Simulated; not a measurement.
## MgC2: the effect of target pressure

MgC2:

```
Mg C
1.0
     3.95078    0.00000    0.00000
     0.00000    3.95078    0.00000
     0.00000    0.00000    4.98709
Mg C
2 4
Cartesian
  0.0000 0.0000 2.4935
  1.9754 1.9754 0.0000
  1.5315 2.4192 2.4935
  0.4439 0.4439 0.0000
  2.4192 1.5315 2.4935
  3.5069 3.5069 0.0000
```

The cell comes from a database or a generator and needn't be the stable form of this composition.

Alike in all runs:

- Program: an electronic-structure code
- Task: relaxation of cell and atoms
- Functional: PBEsol
- Potentials or basis: built-in PAW
- Cutoff: 420 eV (not typed: the program's choice for these potentials)
- k mesh: 7 × 7 × 6
- Occupations: fermi-dirac, width 0.05 eV
- Spin: no spin polarisation

Each run relaxes the cell or the atoms first.

| target pressure | relaxed volume (Å³/atom) | gap on the mesh (eV) |
| --- | --- | --- |
| 0 GPa | 12.60 | 2.36 |
| 2 GPa | 12.29 | 2.26 |
| 5 GPa | ? | ? |
| 10 GPa | 11.38 | 1.93 |
| 20 GPa | 10.58 | 1.59 |
| 30 GPa | 9.99 | 1.32 |

**Question.** What does the run with target pressure 5 GPa give?

**Answer.** Relaxed volume 11.91 Å³/atom; gap on the mesh 2.12 eV.

Worked out: In Murnaghan's law V^(-B') rises as a straight line in P. The other rows fit best with B' = 3.8, V0 = 12.59 Å³/atom and B0 = 81 GPa, which gives 11.91 Å³/atom at 5 GPa, against the run's 11.91. A parabola through the other rows of the gap on the mesh, of slope -0.0424 eV per GPa there, gives 2.13 eV, against the run's 2.12.

Caveats: odd divisions of the mesh miss points on the zone boundary, where band edges often lie, so the gap on the mesh can be too wide; the plane-wave basis is chosen anew once the cell has moved, so the energies of steps on either side of that aren't comparable; the PAW data sets come from PBE, with cores solved anew for the run's functional, which leaves a small shift of forces and pressure; the volume moved by over 15 % (some runs).

A k mesh can miss the band edges.

Run times: 6 timed runs behind this (PBEsol cell relaxation; inputs of 6 atoms) took 13 to 19 s of wall time each (median 14 s), on 2 threads of Arm Neoverse V2. Launch command: `dft run input.yaml --threads 2 --pin off --max-ram 5632MiB --backend cpu --events-out ev --progress --plain --runs-dir out`. The hosts were shared, so the times are rough. The program was a development build.
